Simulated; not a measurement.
# CH₄F₂MoO₂S: a spread of methods and bases

How do the results and run time of CH₄F₂MoO₂S respond when the settings are drawn wide?

Program: an electronic-structure code, Gaussian basis. Level of theory: the settings change from run to run. These are calculated values, not measurements.

**1. The geometry**

An earlier PBE0-D4 in a triple-zeta def2 set relaxation fixed the geometry. Mo takes a core potential in def2 sets; no spin-orbit term is included.

11 atoms, charge 0, spin multiplicity 1.

Atoms are counted from 1 here; the program's logs count them from 0.

Bond lengths: C1–O2 1.400 Å, C1–H8 1.094 Å, C1–H9 1.096 Å, C1–H10 1.092 Å, O2–Mo3 1.850 Å, Mo3–O4 1.862 Å, Mo3–F5 1.874 Å, Mo3–F6 1.851 Å, Mo3–S7 2.083 Å, O4–H11 0.962 Å. Angles: O2–C1–H8 109.6°, O2–C1–H9 109.5°, O2–C1–H10 109.0°, H8–C1–H9 109.1°, H8–C1–H10 109.7°, H9–C1–H10 109.9°, C1–O2–Mo3 133.9°, O2–Mo3–O4 89.2°, O2–Mo3–F5 83.6°, O2–Mo3–F6 150.8°, O2–Mo3–S7 101.9°, O4–Mo3–F5 145.6°, O4–Mo3–F6 87.2°, O4–Mo3–S7 109.1°, F5–Mo3–F6 83.2°, F5–Mo3–S7 105.3°, F6–Mo3–S7 106.6°, Mo3–O4–H11 122.3°.

**2. SVWN5/def2-SVPD**

Set apart from the defaults: atoms shaken by 0.15 Å, density fitting with def2-universal-jkfit.

The input, in.yaml:

```yaml
crystal:
  periodic: [false, false, false]
  atoms:
    - {symbol: C, position_ang: [0.787134, -1.491499, -1.042299]}
    - {symbol: O, position_ang: [0.019644, -0.767771, -0.215210]}
    - {symbol: Mo, position_ang: [-0.533266, 1.088380, 0.467089]}
    - {symbol: O, position_ang: [-1.846282, 0.453754, 1.716301]}
    - {symbol: F, position_ang: [0.399219, 1.420765, -1.440199]}
    - {symbol: F, position_ang: [-1.449515, 2.490842, -0.165686]}
    - {symbol: S, position_ang: [1.511041, 1.657086, 1.666538]}
    - {symbol: H, position_ang: [1.120528, -0.943194, -1.847085]}
    - {symbol: H, position_ang: [1.978334, -1.437617, -0.560725]}
    - {symbol: H, position_ang: [0.766154, -2.396277, -0.800717]}
    - {symbol: H, position_ang: [-1.631358, -0.707575, 2.276860]}
basis:
  gaussian: {orbitals: def2-SVPD, fitting: {mean_field: def2-universal-jkfit}}
hamiltonian: {xc: {name: SVWN5}}
```

On the command line:

```
> dft run in.yaml --threads 4 --pin off --events-out ev --progress --plain --max-ram 11315MiB
```

The program printed:

```text
Functional definition: SVWN5
  name "SVWN5"
  cite "Dirac, Proc. Camb. Phil. Soc. 26, 376 (1930) doi:10.1017/S0305004100016108"
  cite "Slater, Phys. Rev. 81, 385 (1951) doi:10.1103/PhysRev.81.385"
  cite "Vosko, Wilk & Nusair, Can. J. Phys. 58, 1200 (1980) doi:10.1139/p80-159"
  exchange = slater_x
  correlation = vwn5_c
838 factors; integrals over basis functions are off by at most 3.8e-1 eV
mean field evaluation 1: about -23172.2505 eV, gradient 1.1e2 eV
mean field evaluation 2: about -22641.0364 eV, gradient 4.1e2 eV
mean field evaluation 4: about -23169.6555 eV, gradient 9.9e1 eV
mean field evaluation 8: about -23197.3379 eV, gradient 7.4e-2 eV
mean field evaluation 16: about -23195.6164 eV, gradient 7.6e0 eV
mean field -23197.33791735 eV, -852.4864447421 hartree, gradient 7.9e-6 eV, S^2 0.000000; 2 other end points of the search recorded, 0 dependent functions left out
reference -23197.33797589 eV, -852.4864468935 hartree; 37, 37 occupied and 168, 168 virtual orbitals, 838 factors
Total energy: -23197.33797589 eV, -852.4864468935 hartree
```

It took 1.4 s on 4 threads of Intel Xeon 6975P-C, shared host; peak memory 0.61 GiB.

**3. wB97X/def2-TZVPD**

Set apart from the defaults: a point charge of 0.50 e beside it.

The input, in.yaml:

```yaml
crystal:
  periodic: [false, false, false]
  atoms:
    - {symbol: C, position_ang: [0.905702, -1.386498, -0.805572]}
    - {symbol: O, position_ang: [-0.063627, -0.744696, -0.025864]}
    - {symbol: Mo, position_ang: [-0.469290, 1.027555, 0.315010]}
    - {symbol: O, position_ang: [-1.821473, 0.469378, 1.467070]}
    - {symbol: F, position_ang: [0.035711, 1.269397, -1.473012]}
    - {symbol: F, position_ang: [-1.487370, 2.541772, 0.001693]}
    - {symbol: S, position_ang: [1.175814, 1.636987, 1.437878]}
    - {symbol: H, position_ang: [0.995192, -0.878663, -1.770868]}
    - {symbol: H, position_ang: [1.872216, -1.350996, -0.290801]}
    - {symbol: H, position_ang: [0.605705, -2.424395, -0.962165]}
    - {symbol: H, position_ang: [-1.683081, -0.216740, 2.127329]}
basis:
  gaussian: {orbitals: def2-TZVPD, point_charges: [{charge: 0.50, position_ang: [4.916, 0.711, 0.594]}]}
hamiltonian: {xc: {name: wB97X}}
```

The command is unchanged.

The program printed, shortened:

```text
Functional definition: wB97X
  name "wB97X"
  cite "Chai & Head-Gordon, J. Chem. Phys. 128, 084106 (2008) doi:10.1063/1.2834918"
  cite "Becke, J. Chem. Phys. 107, 8554 (1997) doi:10.1063/1.475007"
[...]
  # The coefficients of nought are those of the uniform gas.
[...]
      + exact_x_lr(omega)
[...]
      + integral(e_c_pw_opposite_spin*poly(b97_u_opposite, 1, cos1, cos2, cos3, cos4))
1776 factors; their error is unknown
528 factors; integrals over basis functions are off by at most 3.6e-5 eV
[...]
mean field -23328.13004004 eV, -857.2929665968 hartree, gradient 5.7e-5 eV, S^2 0.000000; 0 other end points of the search recorded, 0 dependent functions left out
reference -23328.12997686 eV, -857.2929642753 hartree; 37, 37 occupied and 282, 282 virtual orbitals, 1776 factors
Total energy: -23328.12997686 eV, -857.2929642753 hartree
```

It took 9 s on 4 threads of Intel Xeon 6975P-C, shared host; peak memory 1.2 GiB.

**4. wB97X-V/def2-mTZVPP**

Options: the search for lower states set to light.

Edit in.yaml of step 3 so:

```diff
@@ -15,3 +15,4 @@
 basis:
-  gaussian: {orbitals: def2-TZVPD, point_charges: [{charge: 0.50, position_ang: [4.916, 0.711, 0.594]}]}
-hamiltonian: {xc: {name: wB97X}}
+  gaussian: {orbitals: def2-mTZVPP}
+hamiltonian: {xc: {name: wB97X-V}}
+scf: {lower_state_search: light}
```

Same command.

The program printed, shortened:

```text
Functional definition: wB97X-V
  name "wB97X-V"
  cite "Mardirossian & Head-Gordon, Phys. Chem. Chem. Phys. 16, 9904 (2014) doi:10.1039/C3CP54374A"
  cite "Becke, J. Chem. Phys. 107, 8554 (1997) doi:10.1063/1.475007"
  cite "Vydrov & Van Voorhis, J. Chem. Phys. 133, 244103 (2010) doi:10.1063/1.3521275"
[...]
      + integral(e_c_pw_opposite_spin*poly(b97_u_opposite, cos0, cos1)) + vv10(b, c)
1624 factors; their error is unknown
465 factors; integrals over basis functions are off by at most 8.0e-6 eV
[...]
mean field -23323.27775917 eV, -857.1146485642 hartree, gradient 6.0e-5 eV, S^2 0.000000; 0 other end points of the search recorded, 0 dependent functions left out
reference -23323.27775611 eV, -857.1146484515 hartree; 37, 37 occupied and 158, 158 virtual orbitals, 1624 factors
Total energy: -23323.27775611 eV, -857.1146484515 hartree
```

Wall time 4.7 s (4 threads of Intel Xeon 6975P-C, shared host); peak memory 0.71 GiB.

**5. revPBE/cc-pVTZ-DK**

Options: multiplicity 3, restricted open-shell orbitals, coordinates scaled by 1.12, a grid of angular degree 11, D3(BJ) dispersion, high accuracy.

The input, in.yaml:

```yaml
crystal:
  periodic: [false, false, false]
  atoms:
    - {symbol: C, position_ang: [1.014387, -1.552878, -0.902240]}
    - {symbol: O, position_ang: [-0.071262, -0.834060, -0.028968]}
    - {symbol: Mo, position_ang: [-0.525605, 1.150862, 0.352811]}
    - {symbol: O, position_ang: [-2.040050, 0.525703, 1.643119]}
    - {symbol: F, position_ang: [0.039996, 1.421724, -1.649774]}
    - {symbol: F, position_ang: [-1.665854, 2.846784, 0.001896]}
    - {symbol: S, position_ang: [1.316911, 1.833425, 1.610423]}
    - {symbol: H, position_ang: [1.114615, -0.984102, -1.983372]}
    - {symbol: H, position_ang: [2.096882, -1.513115, -0.325697]}
    - {symbol: H, position_ang: [0.678390, -2.715323, -1.077625]}
    - {symbol: H, position_ang: [-1.885051, -0.242749, 2.382608]}
basis:
  gaussian: {orbitals: cc-pVTZ-DK, final_grid: {core_spheres: 5, valence_spheres: 4, degree: 11}}
magnetization: {spin_polarized: false, initial_magnetization: 2}
hamiltonian: {xc: {name: revPBE}, dispersion: d3bj}
accuracy: high
output: {forces: true}
```

Launched as before.

The program printed, shortened:

```text
Functional definition: revPBE
  name "revPBE"
  cite "Zhang & Yang, Phys. Rev. Lett. 80, 890 (1998) doi:10.1103/PhysRevLett.80.890"
  cite "Perdew, Burke & Ernzerhof, Phys. Rev. Lett. 77, 3865 (1996) doi:10.1103/PhysRevLett.77.3865"
[...]
5612 factors; integrals over basis functions are off by at most 1.5e-8 eV
[...]
mean field -131662.21191392 eV, -4838.4970439841 hartree, gradient 2.2e-8 eV, S^2 2.000000; 10 other end points of the search recorded, 0 dependent functions left out
[...]
reference -131662.21192355 eV, -4838.4970443378 hartree; 52, 50 occupied and 265, 267 virtual orbitals, 5612 factors
Total energy: -131662.82924925 eV, -4838.5197306390 hartree
Relativity: scalar
Atom 0 at     1.014387    -1.552878    -0.902240 Å, force     0.078311     0.226052    -0.465560 eV/Å
Atom 1 at    -0.071262    -0.834060    -0.028968 Å, force     1.813295     0.512814    -0.666597 eV/Å
Atom 2 at    -0.525605     1.150862     0.352811 Å, force    -1.144974    -0.141965    -1.526860 eV/Å
Atom 3 at    -2.040050     0.525703     1.643119 Å, force     2.410747    -1.233490     0.767938 eV/Å
Atom 4 at     0.039996     1.421724    -1.649774 Å, force    -0.822476    -0.510170     2.757411 eV/Å
Atom 5 at    -1.665854     2.846784     0.001896 Å, force     1.714680    -2.261472     0.550557 eV/Å
Atom 6 at     1.316911     1.833425     1.610423 Å, force    -1.458439    -0.590877    -0.767699 eV/Å
Atom 7 at     1.114615    -0.984102    -1.983372 Å, force    -0.314148    -1.198298     2.630351 eV/Å
Atom 8 at     2.096882    -1.513115    -0.325697 Å, force    -2.616169     0.031446    -1.224957 eV/Å
Atom 9 at     0.678390    -2.715323    -1.077625 Å, force     0.551053     2.899166     0.621208 eV/Å
Atom 10 at    -1.885051    -0.242749     2.382608 Å, force    -0.211879     2.266795    -2.675790 eV/Å
Dipole moment:     0.646804    -0.912979     0.384053 e Å
```

Wall time 62 s (4 threads of Intel Xeon 6975P-C, shared host); peak memory 3.4 GiB.

Largest force 3.513 eV/Å, dipole 5.68 D.

**6. PBE/x2c-TZVPPall**

Options: unrestricted orbitals, D3(BJ) with three-body dispersion, the search for lower states set to off.

The input, in.yaml:

```yaml
crystal:
  periodic: [false, false, false]
  atoms:
    - {symbol: C, position_ang: [0.905702, -1.386498, -0.805572]}
    - {symbol: O, position_ang: [-0.063627, -0.744696, -0.025864]}
    - {symbol: Mo, position_ang: [-0.469290, 1.027555, 0.315010]}
    - {symbol: O, position_ang: [-1.821473, 0.469378, 1.467070]}
    - {symbol: F, position_ang: [0.035711, 1.269397, -1.473012]}
    - {symbol: F, position_ang: [-1.487370, 2.541772, 0.001693]}
    - {symbol: S, position_ang: [1.175814, 1.636987, 1.437878]}
    - {symbol: H, position_ang: [0.995192, -0.878663, -1.770868]}
    - {symbol: H, position_ang: [1.872216, -1.350996, -0.290801]}
    - {symbol: H, position_ang: [0.605705, -2.424395, -0.962165]}
    - {symbol: H, position_ang: [-1.683081, -0.216740, 2.127329]}
basis:
  gaussian: {orbitals: x2c-TZVPPall}
magnetization: {spin_polarized: true, initial_magnetization: 0}
hamiltonian: {xc: {name: PBE}, dispersion: d3bjatm}
scf: {lower_state_search: off}
output: {forces: true}
```

The command is unchanged.

The program printed, shortened:

```text
Functional definition: PBE
  name "PBE"
  cite "Perdew, Burke & Ernzerhof, Phys. Rev. Lett. 77, 3865 (1996) doi:10.1103/PhysRevLett.77.3865"
  parent pbe
[...]
1853 factors; their error is unknown
[...]
mean field -131653.96101079 eV, -4838.1938288866 hartree, gradient 2.3e-6 eV, S^2 0.000000; 0 other end points of the search recorded, 0 dependent functions left out
[...]
reference -131653.96108255 eV, -4838.1938315238 hartree; 51, 51 occupied and 281, 281 virtual orbitals, 1853 factors
Total energy: -131654.26437403 eV, -4838.2049772801 hartree
Relativity: scalar
Atom 0 at     0.905702    -1.386498    -0.805572 Å, force     0.086717    -0.134878    -0.039097 eV/Å
Atom 1 at    -0.063627    -0.744696    -0.025864 Å, force    -0.054286    -0.582476     0.060132 eV/Å
Atom 2 at    -0.469290     1.027555     0.315010 Å, force    -0.232314     0.091981    -0.111552 eV/Å
Atom 3 at    -1.821473     0.469378     1.467070 Å, force    -0.657135     0.071463     0.190751 eV/Å
Atom 4 at     0.035711     1.269397    -1.473012 Å, force     0.199958     0.082546    -0.655367 eV/Å
Atom 5 at    -1.487370     2.541772     0.001693 Å, force    -0.401732     0.608308    -0.099259 eV/Å
Atom 6 at     1.175814     1.636987     1.437878 Å, force     0.795921     0.274237     0.521864 eV/Å
Atom 7 at     0.995192    -0.878663    -1.770868 Å, force     0.027174     0.114365    -0.215083 eV/Å
Atom 8 at     1.872216    -1.350996    -0.290801 Å, force     0.214195     0.015469     0.096069 eV/Å
Atom 9 at     0.605705    -2.424395    -0.962165 Å, force    -0.044493    -0.230063    -0.056644 eV/Å
Atom 10 at    -1.683081    -0.216740     2.127329 Å, force     0.065995    -0.310953     0.308187 eV/Å
Dipole moment:     0.253362    -0.741547     0.237900 e Å
Checks for a lower state left out: stability, starts, cluster_reference, orbital_swaps, neighbouring_geometries, increment
```

Run time: 4.5 s. Hardware: 4 threads of Intel Xeon 6975P-C, shared host; peak memory 0.72 GiB.

Largest force 0.990 eV/Å, dipole 3.93 D, ⟨S²⟩ 0.000.

(Part 1 of 2 ends here.)
